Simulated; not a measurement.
**ErGe: equation of state with LDA**

Crystal: ErGe.

```
Er Ge
1.0
     2.10510   -5.29394    0.00000
     2.10510    5.29394    0.00000
     0.00000    0.00000    3.91664
Er Ge
2 2
Direct
  0.36180 0.63820 0.25000
  0.63820 0.36180 0.75000
  0.08628 0.91372 0.25000
  0.91372 0.08628 0.75000
```

The cell comes from a database or a generator and needn't be the stable form of this composition.

```yaml
Program: an electronic-structure code
Task: equation of state
Functional: LDA
Potentials_or_basis: built-in PAW
Cutoff: 420 eV
Density_cutoff: 1680 eV
k_mesh: 7 × 7 × 7
Occupations: fermi-dirac, width 0.05 eV
Spin: collinear spin, ferromagnetic start
Starting_moments: "[3.0, 3.0, 0.0, 0.0] μB"
```

```json
{
  "Equilibrium volume": "21.37 Å³/atom",
  "Bulk modulus at fixed shape and positions": "75 GPa",
  "Pressure derivative of the bulk modulus": "4.6"
}
```

Energy against volume, from the lowest point:
| volume (Å³/atom) | energy (meV/atom) |
| --- | --- |
| 20.515 | 8.70 |
| 20.951 | 2.03 |
| 21.388 | 0.00 |
| 21.824 | 2.12 |
| 22.261 | 7.93 |
| 22.697 | 17.06 |
| 23.133 | 29.13 |

All runs of the series together: 15 min on 2 threads of Arm Neoverse V2, with other jobs on the host.

Caveat: the cell was scaled at fixed shape and fractional positions, which overstates the stiffness of a crystal with free parameters, most of all of layers and chains; without U or exact exchange the f levels are misplaced, which can shift volumes. The state reached can hang on the start; a lower one may exist.
